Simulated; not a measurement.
# MnMoN3: one candidate of a structure search, part 2 of 3

The task: take a trial cell of MnMoN3 to zero force and stress.

DFT PBE, scalar-relativistic, plane waves, PAW. Earlier steps stand in the parts before.

**3. Coarse relaxation**

Edit input.yaml of step 2 so:

```diff
@@ -27 +27,6 @@
   spin_polarized: true
+relax:
+  adjacent_minimum: "off"
+  f_tol: 0.04
+  max_steps: 70
+  cell: { stress_tol: 0.4 }
```

Command:

```bash
$ dft run input.yaml --threads 1 --pin off --max-ram 2560MiB --backend cpu --events-out ev --progress --plain --runs-dir out
```

Output:

```text
Warning: RAYON_NUM_THREADS=1 ignored (pool sized by the plan → 1); use --threads N
Engine: dft, aarch64-unknown-linux-gnu
Pseudopotentials: kind: paw
Pseudopotential: Mn, paw, valence charge 15, recommended cutoff 420 eV (normal), Mn.paw
Pseudopotential: Mo, paw, valence charge 14, recommended cutoff 420 eV (normal), Mo.paw
Pseudopotential: N, paw, valence charge 5, recommended cutoff 420 eV (normal), N.paw
Functional definition: PBE
  parameter kappa = 0.804
  parameter beta = 0.06672455060314922
  exchange = pbe_x(kappa = kappa, mu = beta*pi^2/3)
  correlation = pbe_c(beta = beta)
Crystal: 5 atoms, lattice volume = 64.092 Å³
Basis set: ecut = 420 eV, 1237 PW (Γ), exchange–correlation on 54×54×54 points (8 copies of the dense FFT grid, shifted against one another)
Bands: 30, of which v1, the nominal top of the filled ones, is band 22 counted from 1 (21 counted from 0)
Symmetry: 48 space group operations
Space group: Pm-3m (ITA 221), of the structure as read, at distance tolerance 4.0e-5 Å
Magnetic group: BNS 221.92 (UNI 1594), of the structure as read, at distance tolerance 4.0e-5 Å
k-points: 10 of 64
Non-local potential: Mn, projectors of the file, l = 0: 3, l = 1: 2, l = 2: 3, l = 3: 1
Non-local potential: Mo, projectors of the file, l = 0: 3, l = 1: 2, l = 2: 2, l = 3: 1
Non-local potential: N, projectors of the file, l = 0: 2, l = 1: 2, l = 2: 1
PAW form: soft (Blöchl's): semilocal exchange-correlation on the pseudo side does not see the compensation charge
PAW one-centre angular grid: Mn, 590 points (default); XC on 64 Gauss nodes
PAW one-centre angular grid: Mo, 590 points (default); XC on 64 Gauss nodes
PAW one-centre angular grid: N, 110 points (default); XC on 64 Gauss nodes
Initial density: superposition of atomic densities (chi_scale 0.1, normalization cell, long waves kept (reshape's long-wave potential 0.02 eV rms))
Starting moments: Σ|m| = 5 μB on 2 of 5 sites
Initial wavefunctions: pseudopotential atomic-orbital guess
Functional: x = pbe(κ = 0.804, μ = 0.2195149727645171), c = pbe(β = 0.06672455060314922)
SCF iter   1: F=—  HF=-10014.782534 eV  |F-HF|=—  |Δ(HF+E_count)|=         —  Δρ=3.86e-1 (↑1.01e-1 ↓3.86e-1)  dr2=1.95e2  dr2_m=1.26e1  M=0.795 μB ∫|m|=0.962 μB  β_m=0.30  ethr=3.10e-3  ⟨swp⟩=5.1  Hψ=2080  notcnv=0  defer=1
preconditioner: auto → Kerker (q_TF=auto, 2.563 Å⁻¹)  [metal: Δε(μ)=0.019 eV  Ē_g=8.617 eV  σ=0.100 eV  W_gap=0.10  n_scr=18 (ndim 8)  ℏωp=24.5 eV  f_vac=0.000  D(μ)=5.12/eV (n_scr^D=56)]
spin=Collinear: Kerker preconditioning applied to the charge; magnetization (m = ρ↑ − ρ↓) channel mixes plain (no charge-response kernel on spin).
SCF iter   2: F=—  HF=-10013.346860 eV  |F-HF|=—  |Δ(HF+E_count)|=    1.44e0  Δρ=2.69e-1 (↑2.69e-1 ↓1.53e-1)  dr2=1.29e2  dr2_m=2.64e0  M=1.553 μB ∫|m|=2.270 μB  β_m=0.30  ethr=3.10e-3  ⟨swp⟩=4.3  Hψ=1626  notcnv=0  defer=31
SCF iter   3: F=—  HF=-10003.595492 eV  |F-HF|=—  |Δ(HF+E_count)|=    9.75e0  Δρ=1.14e-1 (↑6.38e-2 ↓1.14e-1)  dr2=8.69e0  dr2_m=3.28e0  M=4.146 μB ∫|m|=4.393 μB  β_m=0.30  ethr=3.10e-3  ⟨swp⟩=3.6  Hψ=1537  notcnv=0  defer=21
SCF iter   4: F=—  HF=-10002.950238 eV  |F-HF|=—  |Δ(HF+E_count)|=   6.45e-1  Δρ=7.10e-2 (↑5.89e-2 ↓7.10e-2)  dr2=1.28e0  dr2_m=2.14e0  M=4.004 μB ∫|m|=4.697 μB  β_m=0.30  ethr=3.10e-3  ⟨swp⟩=2.4  Hψ=1091  notcnv=0  defer=28
SCF iter   5: F=—  HF=-10003.069064 eV  |F-HF|=—  |Δ(HF+E_count)|=   1.19e-1  Δρ=5.19e-2 (↑4.56e-2 ↓5.19e-2)  dr2=1.88e-1  dr2_m=1.30e0  M=4.021 μB ∫|m|=4.812 μB  β_m=0.30  ethr=2.91e-3  ⟨swp⟩=2.0  Hψ=849  notcnv=0  defer=22
SCF iter   6: F=—  HF=-10003.300232 eV  |F-HF|=—  |Δ(HF+E_count)|=   2.31e-1  Δρ=4.45e-2 (↑4.45e-2 ↓3.35e-2)  dr2=1.88e-1  dr2_m=8.71e-1  M=4.046 μB ∫|m|=4.957 μB  β_m=0.30  ethr=4.28e-4  ⟨swp⟩=2.1  Hψ=1140  notcnv=0  defer=22
SCF iter   7: F=—  HF=-10003.377177 eV  |F-HF|=—  |Δ(HF+E_count)|=   7.69e-2  Δρ=3.23e-2 (↑3.23e-2 ↓2.71e-2)  dr2=8.61e-2  dr2_m=5.08e-1  M=4.023 μB ∫|m|=5.123 μB  β_m=0.30  ethr=4.27e-4  ⟨swp⟩=1.5  Hψ=761  notcnv=0  defer=22
Mixer restart at iter 7: flushing history
spin-set hold released at iteration 7 (site moments contracting): the magnetisation degrees of freedom join the quasi-Newton model from the next iteration; the mixer history was flushed
SCF iter   8: F=—  HF=-10003.427381 eV  |F-HF|=—  |Δ(HF+E_count)|=   5.02e-2  Δρ=2.32e-2 (↑2.17e-2 ↓2.32e-2)  dr2=3.47e-2  dr2_m=2.93e-1  M=4.009 μB ∫|m|=5.251 μB  β_m=0.65  ethr=1.96e-4  ⟨swp⟩=1.8  Hψ=750  notcnv=0  defer=23
SCF iter   9: F=—  HF=-10003.544601 eV  |F-HF|=—  |Δ(HF+E_count)|=   1.17e-1  Δρ=1.26e-2 (↑1.26e-2 ↓4.53e-3)  dr2=1.62e-1  dr2_m=1.01e-2  M=3.983 μB ∫|m|=5.516 μB  β_m=0.55  ethr=7.88e-5  ⟨swp⟩=2.0  Hψ=1121  notcnv=0  defer=23
SCF iter  10: F=—  HF=-10003.520169 eV  |F-HF|=—  |Δ(HF+E_count)|=   2.44e-2  Δρ=2.29e-3 (↑2.29e-3 ↓1.98e-3)  dr2=1.76e-3  dr2_m=2.40e-3  M=3.980 μB ∫|m|=5.637 μB  β_m=0.78  ethr=7.88e-5  ⟨swp⟩=2.0  Hψ=1193  notcnv=0  defer=23
SCF iter  11: F=—  HF=-10003.522463 eV  |F-HF|=—  |Δ(HF+E_count)|=   2.29e-3  Δρ=1.61e-3 (↑8.60e-4 ↓1.61e-3)  dr2=1.06e-3  dr2_m=7.32e-4  M=3.959 μB ∫|m|=5.697 μB  β_m=0.85  ethr=4.00e-6  ⟨swp⟩=2.1  Hψ=847  notcnv=0  defer=23
SCF iter  12: F=—  HF=-10003.523248 eV  |F-HF|=—  |Δ(HF+E_count)|=   7.86e-4  Δρ=6.67e-4 (↑6.49e-4 ↓6.67e-4)  dr2=3.87e-4  dr2_m=1.59e-4  M=3.936 μB ∫|m|=5.757 μB  β_m=0.93  ethr=2.41e-6  ⟨swp⟩=2.0  Hψ=1002  notcnv=0  defer=23
SCF iter  13: F=—  HF=-10003.523395 eV  |F-HF|=—  |Δ(HF+E_count)|=   1.47e-4  Δρ=3.23e-4 (↑2.65e-4 ↓3.23e-4)  dr2=4.29e-5  dr2_m=3.73e-5  M=3.921 μB ∫|m|=5.784 μB  β_m=0.96  ethr=8.78e-7  ⟨swp⟩=2.0  Hψ=847  notcnv=0  defer=23
SCF iter  14: F=—  HF=-10003.525097 eV  |F-HF|=—  |Δ(HF+E_count)|=   1.70e-3  Δρ=1.25e-4 (↑1.25e-4 ↓7.20e-5)  dr2=2.24e-5  dr2_m=1.73e-6  M=3.907 μB ∫|m|=5.807 μB  β_m=0.98  ethr=9.74e-8  ⟨swp⟩=2.0  Hψ=1041  notcnv=0  defer=23
SCF iter  15: F=—  HF=-10003.525099 eV  |F-HF|=—  |Δ(HF+E_count)|=   1.38e-6  Δρ=2.77e-5 (↑2.77e-5 ↓1.70e-5)  dr2=1.37e-6  dr2_m=1.13e-7  M=3.904 μB ∫|m|=5.812 μB  β_m=0.94  ethr=5.08e-8  ⟨swp⟩=2.1  Hψ=810  notcnv=0  defer=23
SCF iter  16: F=-10003.525099 eV  HF=-10003.525099 eV  |F-HF|=2.11e-8  |Δ(HF+E_count)|=   2.29e-7  Δρ=5.65e-6 (↑5.65e-6 ↓4.57e-6)  dr2=3.59e-8  dr2_m=2.21e-9  M=3.903 μB ∫|m|=5.814 μB  ethr=2.27e-10  ⟨swp⟩=7.0  Hψ=2531  notcnv=0
SCF 1 converged in 16 iterations: F = -10003.525099 eV  dr2 = 3.59e-8
relax step   1: F+E_penalty+E_count = -10003.52509879 eV  Δ(F+E_penalty+E_count) = +0.000e0 eV  max|allowed force component| = 9.691e-29 eV/Å  Δτ_max = 0.0000 Å  P = -8.923 GPa  Ω = 64.092 Å³  (16 SCF iters, dr2 threshold 1.00e-7 eV, accepted)
Crystal: 5 atoms, lattice volume = 60.630 Å³
Basis set: ecut = 420 eV, 1213 PW (Γ), exchange–correlation on 54×54×54 points (8 copies of the dense FFT grid, shifted against one another)
Initial density: handed on by an earlier stage of this run
Starting moments: Σ|m| = 5 μB on 2 of 5 sites; this step starts from the density that it was given
Initial wavefunctions: those handed on with the density
iter 1 solved again at ethr=1.83e-4 eV; its pass at ethr=3.10e-3 eV (dr2=8.07e-2 eV) is discarded
SCF iter   1: F=—  HF=-10003.636601 eV  |F-HF|=—  |Δ(HF+E_count)|=         —  Δρ=6.24e-3 (↑6.24e-3 ↓5.59e-3)  dr2=8.38e-2  dr2_m=1.11e-3  M=3.916 μB ∫|m|=5.662 μB  β_m=0.30  ethr=1.83e-4  ⟨swp⟩=1.3  Hψ=2929  notcnv=0
preconditioner: auto → Kerker (q_TF=auto, 2.586 Å⁻¹)  [metal: Δε(μ)=0.057 eV  Ē_g=8.244 eV  σ=0.100 eV  W_gap=0.31  n_scr=18 (ndim 8)  ℏωp=25.2 eV  f_vac=0.000  D(μ)=5.30/eV (n_scr^D=80)]
spin=Collinear: Kerker preconditioning applied to the charge; magnetization (m = ρ↑ − ρ↓) channel mixes plain (no charge-response kernel on spin).
SCF iter   2: F=—  HF=-10003.622761 eV  |F-HF|=—  |Δ(HF+E_count)|=   1.38e-2  Δρ=3.02e-3 (↑3.02e-3 ↓2.79e-3)  dr2=1.42e-2  dr2_m=9.16e-4  M=3.925 μB ∫|m|=5.655 μB  β_m=0.40  ethr=1.83e-4  ⟨swp⟩=1.9  Hψ=748  notcnv=0
SCF iter   3: F=—  HF=-10003.620851 eV  |F-HF|=—  |Δ(HF+E_count)|=   1.91e-3  Δρ=1.42e-3 (↑1.42e-3 ↓1.41e-3)  dr2=1.63e-3  dr2_m=4.73e-4  M=3.936 μB ∫|m|=5.647 μB  β_m=0.70  ethr=3.22e-5  ⟨swp⟩=2.2  Hψ=818  notcnv=0
SCF iter   4: F=—  HF=-10003.621329 eV  |F-HF|=—  |Δ(HF+E_count)|=   4.78e-4  Δρ=5.15e-4 (↑4.70e-4 ↓5.15e-4)  dr2=3.07e-4  dr2_m=6.30e-5  M=3.948 μB ∫|m|=5.630 μB  β_m=0.64  ethr=3.71e-6  ⟨swp⟩=2.1  Hψ=1050  notcnv=0
SCF iter   5: F=—  HF=-10003.621335 eV  |F-HF|=—  |Δ(HF+E_count)|=   6.17e-6  Δρ=3.46e-4 (↑3.46e-4 ↓2.23e-4)  dr2=5.39e-5  dr2_m=2.65e-5  M=3.952 μB ∫|m|=5.627 μB  β_m=0.82  ethr=6.98e-7  ⟨swp⟩=2.0  Hψ=838  notcnv=0
SCF iter   6: F=—  HF=-10003.621381 eV  |F-HF|=—  |Δ(HF+E_count)|=   4.64e-5  Δρ=1.31e-4 (↑1.09e-4 ↓1.31e-4)  dr2=4.98e-6  dr2_m=6.91e-6  M=3.955 μB ∫|m|=5.618 μB  β_m=0.91  ethr=1.23e-7  ⟨swp⟩=2.0  Hψ=881  notcnv=0
SCF iter   7: F=—  HF=-10003.621391 eV  |F-HF|=—  |Δ(HF+E_count)|=   9.88e-6  Δρ=5.55e-5 (↑4.78e-5 ↓5.55e-5)  dr2=1.73e-6  dr2_m=1.06e-6  M=3.957 μB ∫|m|=5.614 μB  β_m=0.95  ethr=1.13e-8  ⟨swp⟩=2.1  Hψ=888  notcnv=0
SCF iter   8: F=-10003.621392 eV  HF=-10003.621392 eV  |F-HF|=6.78e-8  |Δ(HF+E_count)|=   1.08e-6  Δρ=1.15e-5 (↑1.15e-5 ↓9.90e-6)  dr2=1.24e-7  dr2_m=3.63e-8  M=3.958 μB ∫|m|=5.611 μB  ethr=1.14e-9  ⟨swp⟩=2.5  Hψ=2176  notcnv=0
SCF 2 converged in 8 iterations: F = -10003.621392 eV  dr2 = 1.24e-7
relax step   2: F+E_penalty+E_count = -10003.62139202 eV  Δ(F+E_penalty+E_count) = -9.629e-2 eV  max|allowed force component| = 4.213e-29 eV/Å  Δτ_max = 0.0000 Å  P = +1.426 GPa  Ω = 60.630 Å³  energy of the carried Pulay correction = +9.817e-3 eV  (8 SCF iters, dr2 threshold 5.00e-7 eV, accepted)
Crystal: 5 atoms, lattice volume = 61.085 Å³
iter 1 solved again at ethr=4.24e-6 eV; its pass at ethr=3.10e-3 eV (dr2=1.86e-3 eV) is discarded
SCF iter   1: F=—  HF=-10003.622220 eV  |F-HF|=—  |Δ(HF+E_count)|=         —  Δρ=8.35e-4 (↑8.35e-4 ↓7.96e-4)  dr2=1.62e-3  dr2_m=1.69e-5  M=3.958 μB ∫|m|=5.630 μB  β_m=0.30  ethr=4.24e-6  ⟨swp⟩=2.0  Hψ=2719  notcnv=0
preconditioner: auto → Kerker (q_TF=auto, 2.583 Å⁻¹)  [metal: Δε(μ)=0.045 eV  Ē_g=8.179 eV  σ=0.100 eV  W_gap=0.25  n_scr=18 (ndim 8)  ℏωp=25.1 eV  f_vac=0.000  D(μ)=5.20/eV (n_scr^D=80)]
spin=Collinear: Kerker preconditioning applied to the charge; magnetization (m = ρ↑ − ρ↓) channel mixes plain (no charge-response kernel on spin).
SCF iter   2: F=—  HF=-10003.621961 eV  |F-HF|=—  |Δ(HF+E_count)|=   2.60e-4  Δρ=3.89e-4 (↑3.88e-4 ↓3.89e-4)  dr2=2.64e-4  dr2_m=1.38e-5  M=3.957 μB ∫|m|=5.631 μB  β_m=0.40  ethr=3.69e-6  ⟨swp⟩=1.9  Hψ=630  notcnv=0
SCF iter   3: F=—  HF=-10003.621917 eV  |F-HF|=—  |Δ(HF+E_count)|=   4.40e-5  Δρ=1.88e-4 (↑1.85e-4 ↓1.88e-4)  dr2=3.50e-5  dr2_m=6.94e-6  M=3.956 μB ∫|m|=5.631 μB  β_m=0.67  ethr=6.00e-7  ⟨swp⟩=2.1  Hψ=802  notcnv=0
SCF iter   4: F=—  HF=-10003.621922 eV  |F-HF|=—  |Δ(HF+E_count)|=   5.77e-6  Δρ=5.07e-5 (↑4.36e-5 ↓5.07e-5)  dr2=2.80e-6  dr2_m=5.41e-7  M=3.955 μB ∫|m|=5.632 μB  β_m=0.67  ethr=7.96e-8  ⟨swp⟩=2.0  Hψ=919  notcnv=0
SCF iter   5: F=—  HF=-10003.621923 eV  |F-HF|=—  |Δ(HF+E_count)|=   6.76e-7  Δρ=3.88e-5 (↑3.88e-5 ↓2.47e-5)  dr2=1.09e-6  dr2_m=1.79e-7  M=3.955 μB ∫|m|=5.632 μB  β_m=0.74  ethr=1.14e-9  ⟨swp⟩=5.0  Hψ=2348  notcnv=0
SCF iter   6: F=-10003.621923 eV  HF=-10003.621923 eV  |F-HF|=4.05e-8  |Δ(HF+E_count)|=   3.68e-7  Δρ=1.35e-5 (↑1.35e-5 ↓1.19e-5)  dr2=1.10e-7  dr2_m=6.74e-8  M=3.955 μB ∫|m|=5.633 μB  ethr=1.14e-9  ⟨swp⟩=4.8  Hψ=2090  notcnv=0
SCF 3 converged in 6 iterations: F = -10003.621923 eV  dr2 = 1.10e-7
relax step   3: F+E_penalty+E_count = -10003.62192345 eV  Δ(F+E_penalty+E_count) = -5.314e-4 eV  max|allowed force component| = 4.596e-29 eV/Å  Δτ_max = 0.0000 Å  P = -0.114 GPa  Ω = 61.085 Å³  energy of the carried Pulay correction = +8.497e-3 eV  (6 SCF iters, dr2 threshold 5.00e-7 eV, accepted)
Initial wavefunctions: pseudopotential atomic-orbital guess (no wavefunctions were taken with the density)
iter 1 solved again at ethr=8.90e-8 eV; its pass at ethr=3.10e-3 eV (dr2=3.92e-5 eV) is discarded
SCF iter   1: F=—  HF=-10003.614735 eV  |F-HF|=—  |Δ(HF+E_count)|=         —  Δρ=1.34e-4 (↑1.12e-4 ↓1.34e-4)  dr2=5.86e-6  dr2_m=5.26e-7  M=3.955 μB ∫|m|=5.633 μB  β_m=0.30  ethr=8.90e-8  ⟨swp⟩=3.0  Hψ=3863  notcnv=0
preconditioner: auto → Kerker (q_TF=auto, 2.583 Å⁻¹)  [metal: Δε(μ)=0.046 eV  Ē_g=8.181 eV  σ=0.100 eV  W_gap=0.25  n_scr=18 (ndim 8)  ℏωp=25.1 eV  f_vac=0.000  D(μ)=5.21/eV (n_scr^D=80)]
spin=Collinear: Kerker preconditioning applied to the charge; magnetization (m = ρ↑ − ρ↓) channel mixes plain (no charge-response kernel on spin).
SCF iter   2: F=—  HF=-10003.614738 eV  |F-HF|=—  |Δ(HF+E_count)|=   3.26e-6  Δρ=9.26e-5 (↑8.02e-5 ↓9.26e-5)  dr2=2.54e-6  dr2_m=3.11e-7  M=3.955 μB ∫|m|=5.633 μB  β_m=0.51  ethr=1.33e-8  ⟨swp⟩=2.7  Hψ=876  notcnv=0
SCF iter   3: F=—  HF=-10003.614744 eV  |F-HF|=—  |Δ(HF+E_count)|=   5.57e-6  Δρ=3.61e-5 (↑2.98e-5 ↓3.61e-5)  dr2=3.07e-7  dr2_m=4.09e-8  M=3.955 μB ∫|m|=5.633 μB  β_m=0.59  ethr=5.78e-9  ⟨swp⟩=2.3  Hψ=890  notcnv=0
SCF iter   4: F=—  HF=-10003.614745 eV  |F-HF|=—  |Δ(HF+E_count)|=   1.09e-6  Δρ=5.22e-6 (↑5.22e-6 ↓4.29e-6)  dr2=1.57e-8  dr2_m=5.38e-9  M=3.955 μB ∫|m|=5.633 μB  β_m=0.63  ethr=6.98e-10  ⟨swp⟩=2.0  Hψ=1005  notcnv=0
SCF iter   5: F=—  HF=-10003.614745 eV  |F-HF|=—  |Δ(HF+E_count)|=   7.99e-8  Δρ=3.13e-6 (↑2.83e-6 ↓3.13e-6)  dr2=6.80e-9  dr2_m=2.07e-9  M=3.955 μB ∫|m|=5.633 μB  β_m=0.81  ethr=7.27e-12  ⟨swp⟩=4.2  Hψ=1900  notcnv=0
SCF iter   6: F=-10003.614745 eV  HF=-10003.614745 eV  |F-HF|=3.93e-10  |Δ(HF+E_count)|=   5.58e-9  Δρ=1.63e-6 (↑1.63e-6 ↓1.35e-6)  dr2=1.16e-9  dr2_m=7.81e-10  M=3.955 μB ∫|m|=5.633 μB  ethr=7.27e-12  ⟨swp⟩=3.5  Hψ=1604  notcnv=0
SCF 4 converged in 6 iterations: F = -10003.614745 eV  dr2 = 1.16e-9
relax step   4: F+E_penalty+E_count = -10003.61474490 eV  Δ(F+E_penalty+E_count) = +7.179e-3 eV  max|allowed force component| = 8.299e-29 eV/Å  Δτ_max = 0.0000 Å  P = -0.284 GPa  Ω = 61.085 Å³  stress off target by 2.84e-1 GPa  SCF on the basis re-selected at this cell (its energy is not comparable with the rows above)  (6 SCF iters)
basis re-selected at this cell: Δ(F+E_penalty+E_count) = +7.179e-3 eV, ΔP = -0.170 GPa vs the last step (what re-selecting the basis moved, of the pressure what is left beyond the Pulay correction that the steps carried, after the strain that the cell walked since its last selection, with what the two solves' SCF thresholds leave and, on support functions, any second-order correction that the steps lacked; it is no measure of the basis error at this ecutwfc). This SCF's stress stands 2.84e-1 GPa from its target on what of the cell is left free (relax.cell.stress_tol is 4.00e-1 GPa) and its largest allowed force component is 8.30e-29 eV/Å (relax.f_tol is 4.00e-2 eV/Å): within both
SCF converged after 6 iterations
Magnetization: 3.9546 μB (23.9773 up, 20.0227 down)
Absolute magnetization: 5.6333 μB (∫|ρ↑−ρ↓|, with the PAW one-centre terms)
Spin contamination: 0.7813 ħ² per cell (⟨S²⟩ above its minimum at these occupations)
Per-site moments (μB) at R_I (Å): [(4.430853022312903, 1.1487337487413094), (0.1115990368870988, 0.8122774235128236), (-0.2285333179322945, 0.8122774235128236), (-0.22853331793229484, 0.8122774235128236), (-0.22853331793229448, 0.8122774235128236)]
Free energy (F): -10003.614745 eV
Harris-Foulkes:  -10003.614745 eV  (|F-HF|=3.93e-10)
Internal energy: -10003.588692 eV  (E = F + TS)
E sigma→0 (E₀):  -10003.601718 eV
Entropy (-TS):   -0.026053 eV (-5.211 meV/atom)
Fermi energy:    11.311418 eV
--- Per-component energies (eV) ---
  E_band       = -439.973640
  E_kinetic    = 1119.532255
  E_local      = -3802.693507  (includes V_loc(G=0)·N_el)
  E_nonlocal   = 532.526831
  E_hartree    = 1407.273369
  E_xc         = -469.863555
  E_vxc        = -593.337654  (∫ρ·V_xc dr)
  E_paw        = -4889.247717  (= ΣΔE_a)
  E_vpaw       = -510.546629  (= ΣTr[D̂ρ^β])
  E_aug_tail   = 0.000236  (compensation charges beyond the density's cutoff)
  E_ewald      = -3901.116603
  E_smearing   = -0.026053  (= −TS)
  E_closure    = -0.000000  (closes the sum)
  Σ components = -10003.614745   (vs F -10003.614745, Δ=0.00e0)
--- Forces (eV/Å), atoms counted from 1 ---
  atom   1  Mn    -0.00000000    -0.00000000    -0.00000000
  atom   2  Mo     0.00000000    -0.00000000    -0.00000000
  atom   3  N      0.00000000    -0.00000000    -0.00000000
  atom   4  N      0.00000000    -0.00000000     0.00000000
  atom   5  N     -0.00000000     0.00000000     0.00000000
  max |Σ_I F_I| component: 8.99e-29 eV/Å
--- Stress (GPa, compression-positive) ---
       -0.283780      -0.000000      -0.000000
       -0.000000      -0.283780      -0.000000
       -0.000000      -0.000000      -0.283780
  P = ⅓ Tr σ = -0.2838 GPa (-2.838 kbar)
--- Band table (eV; the first three rows and the last of 20) ---
  k-point 0 ↑: bands = ["-70.7234", "-50.2760", "-39.4651", "-39.4651", "-39.4651", "-24.4289", "-24.4289", "-24.4289", "-3.6945", "-2.2332", "-2.2332", "8.0979", "8.0979", "8.0979", "8.2208", "8.2208", "8.2484", "8.2484", "8.2484", "10.5873", "10.5873", "10.5873", "10.9522", "10.9522", "10.9522", "11.3738", "11.3738", "11.3738", "12.3466", "15.5927"]
  k-point 1 ↑: bands = ["-70.7234", "-50.2756", "-39.4658", "-39.4650", "-39.4650", "-24.4517", "-24.4272", "-24.4272", "-3.3674", "-2.1933", "-1.9162", "6.8327", "7.6453", "7.6453", "7.8503", "8.0073", "8.0073", "8.3022", "8.3520", "8.9955", "9.9085", "9.9085", "10.7667", "10.8964", "11.2743", "11.2743", "13.2498", "13.2498", "13.9376", "15.5927"]
  k-point 2 ↑: bands = ["-70.7233", "-50.2752", "-39.4664", "-39.4650", "-39.4650", "-24.4744", "-24.4255", "-24.4255", "-3.0834", "-2.1525", "-1.4065", "5.4952", "7.4615", "7.4615", "7.5070", "7.5070", "7.5312", "7.7646", "8.3587", "8.4678", "9.9972", "9.9972", "10.8379", "10.8991", "11.4483", "11.4483", "14.6444", "14.6444", "15.5924", "16.1142"]
  k-point 9 ↓: bands = ["-65.8947", "-50.1447", "-34.7245", "-34.7245", "-34.7245", "-24.3286", "-24.3286", "-24.3286", "-1.5004", "-1.5004", "-1.5004", "5.2220", "5.2220", "5.2220", "5.2605", "5.2605", "6.0737", "11.6408", "11.6408", "11.6408", "12.6333", "12.6333", "12.6333", "12.8536", "12.8536", "14.0388", "15.0583", "15.0583", "15.0583", "21.8128"]
--- Relaxed structure (3 steps of the walk, 3 accepted, 1 SCFs on fresh bases) ---
  F+E_penalty+E_count = -10003.61474490 eV   max|allowed force component| = 8.299e-29 eV/Å   (the final SCF, on the basis selected at the relaxed cell)
  cell:  # Å, volume = 61.0845 Å³
    - [3.938314780668236, -4.81482486096809e-35, 2.5679065925163143e-34]
    - [-4.81482486096809e-35, 3.938314780668236, 0.0]
    - [2.5679065925163143e-34, 0.0, 3.938314780668236]
  atoms:
    - { symbol: Mn, position: [0.49999999999999994, 0.49999999999999994, 0.49999999999999994] }
    - { symbol: Mo, position: [1.152999030191526e-36, -3.1958125296787834e-37, -4.2610833731044395e-37] }
    - { symbol: N, position: [0.49999999999999994, -1.0402056470081014e-36, -1.7545637418171947e-37] }
    - { symbol: N, position: [-2.9827583611643543e-36, 0.49999999999999994, -1.7545637418901353e-37] }
    - { symbol: N, position: [-3.484062287381688e-36, -6.892928986833272e-38, 0.49999999999999994] }
--- Löwdin populations: 5 sites ---
  site symbol       q [e]    m [muB]
     0     Mn     13.6889     4.6129
     1     Mo     12.9959     0.2317
     2      N      5.7092    -0.3013
     3      N      5.7092    -0.3013
     4      N      5.7092    -0.3013
  spilling = 0.004262 (of n_electrons = 44.000000)
```

Wall time 13 s (1 thread of Arm Neoverse V1, shared host); peak memory 0.34 GiB.

Step by step:

```csv
step,E - E(step 1) (eV/cell),largest force component (eV/Å),pressure (GPa),volume (Å³)
1,0.0000,0.0000,-8.92,64.09
2,-0.0963,0.0000,1.43,60.63
3,-0.0968,0.0000,-0.11,61.08
4,-0.0896,0.0000,-0.28,61.08
```

Step 1 is the start. Step 4 repeats the geometry before it on a plane-wave basis chosen anew for that cell, so its energy need not be comparable with the rows above.

|  | before | after | change |
| --- | --- | --- | --- |
| a (Å) | 4.002 | 3.938 | -1.6 % |
| b (Å) | 4.002 | 3.938 | -1.6 % |
| c (Å) | 4.002 | 3.938 | -1.6 % |
| volume (Å³/atom) | 12.82 | 12.22 | -4.7 % |
| shortest distance (Å) | 2.001 | 1.969 | -1.6 % |
| space group (0.01 Å) | Pm-3m | Pm-3m | same |

Forces and stress were held to the start's 48 operations: a distortion of lower symmetry was not tested.

Per atom:

| atom | moment in the atom's sphere (μB) | Löwdin electrons |
| --- | --- | --- |
| Mn1 | 4.43 | 13.69 |
| Mo2 | 0.11 | 13.00 |
| N3 | -0.23 | 5.71 |
| N4 | -0.23 | 5.71 |
| N5 | -0.23 | 5.71 |

The Löwdin counts miss 0.19 of the 44 electrons, which the atomic orbitals do not span, so they are no charges.

[end of part 2 of 3]
